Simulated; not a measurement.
Program: an electronic-structure code.

Input:

```yaml
crystal:
  lattice:
    - [7.683438, 0.0, 0.0]
    - [0.0, 6.332933, 0.0]
    - [0.0, 0.0, 16.436035]
  atoms:
    - { symbol: Ga, position: [0.00028925, 0.46363971, 0.12879448] }
    - { symbol: Ga, position: [0.25, 5.45e-05, 0.0608419] }
    - { symbol: P, position: [0.00030639, 0.8418722, 0.1152154] }
    - { symbol: P, position: [0.25, 0.3739455, 0.0608419] }
    - { symbol: Ga, position: [0.25189201, 0.50959246, 0.31706988] }
    - { symbol: Ga, position: [0.50050285, -0.03360813, 0.25673228] }
    - { symbol: P, position: [0.25048275, 0.87235843, 0.33289278] }
    - { symbol: P, position: [0.00229061, 0.34565968, 0.26586303] }
    - { symbol: Ga, position: [0.49965183, 0.46341143, 0.1288297] }
    - { symbol: Ga, position: [0.75, 5.45e-05, 0.0608419] }
    - { symbol: P, position: [0.49981932, 0.8416556, 0.11521291] }
    - { symbol: P, position: [0.75, 0.3739455, 0.0608419] }
    - { symbol: Ga, position: [0.75044282, 0.52244838, 0.29957977] }
    - { symbol: Ga, position: [1.0007414, -0.03280028, 0.25670382] }
    - { symbol: P, position: [0.7507476, 0.87005584, 0.33142421] }
    - { symbol: P, position: [0.49948816, 0.3446194, 0.26561723] }
    - { symbol: O, position: [0.25629621, 0.33179711, 0.43152342] }
    - { symbol: H, position: [0.26088176, 0.18066295, 0.4136228] }
    - { symbol: H, position: [0.14594791, 0.34434189, 0.46034028] }
basis:
  ecutwfc: 420.0
kpoints:
  mp_grid: { grid: [2, 3, 1] }
hamiltonian:
  xc: pbe
  dispersion: d3bj
  pseudopotentials: { kind: paw, paw: { folder: soft_1 } }
scf:
  occupations: { method: fermi_dirac, width: 0.05 }
  lower_state_search: "off"
  max_iter: 67
neb:
  images: 0
  f_tol: 0.05
  initial_path: idpp
  max_iterations: 8
  constraints: [{ sites: [1, 3, 9, 11] }]
  final_atoms:
    - { symbol: Ga, position: [0.00088574, 0.45924136, 0.13021533] }
    - { symbol: Ga, position: [0.24999999, 5.449e-05, 0.06084192] }
    - { symbol: P, position: [-0.00063076, 0.837901, 0.1135697] }
    - { symbol: P, position: [0.24999999, 0.37394549, 0.06084192] }
    - { symbol: Ga, position: [0.24661424, 0.47555821, 0.33627804] }
    - { symbol: Ga, position: [0.51302537, -0.02838439, 0.25253557] }
    - { symbol: P, position: [0.24977149, 0.84600986, 0.31156569] }
    - { symbol: P, position: [0.00330491, 0.3420519, 0.2665846] }
    - { symbol: Ga, position: [0.49914311, 0.45907707, 0.13050365] }
    - { symbol: Ga, position: [0.74999998, 5.449e-05, 0.06084192] }
    - { symbol: P, position: [0.50051098, 0.83792614, 0.11358593] }
    - { symbol: P, position: [0.74999998, 0.37394549, 0.06084192] }
    - { symbol: Ga, position: [0.74943418, 0.51202927, 0.30058155] }
    - { symbol: Ga, position: [0.98624799, -0.0294559, 0.25262046] }
    - { symbol: P, position: [0.74944451, 0.86180955, 0.33238983] }
    - { symbol: P, position: [0.49443783, 0.34307459, 0.26733788] }
    - { symbol: O, position: [0.22834113, 0.38898377, 0.44213759] }
    - { symbol: H, position: [0.24833971, -0.0538813, 0.38913361] }
    - { symbol: H, position: [0.32406398, 0.44026332, 0.47521906] }
  order_check: true
```

Launched with:

```bash
$ dft run input.yaml --threads 4 --pin off --max-ram 10240MiB --backend cpu --events-out ev --progress --plain --runs-dir out
```

Does this input run?

The input was rejected before any iteration.

```
Error: invalid value for `neb.images`: must be ≥ 1; got 0
```

Run time: the PBE-D3(BJ) path search behind this (19 atoms in its input) lasted 0.05 s of wall time on 4 threads of AMD EPYC 7R43 (Zen 3). The host was shared with other jobs. The program was a development build.
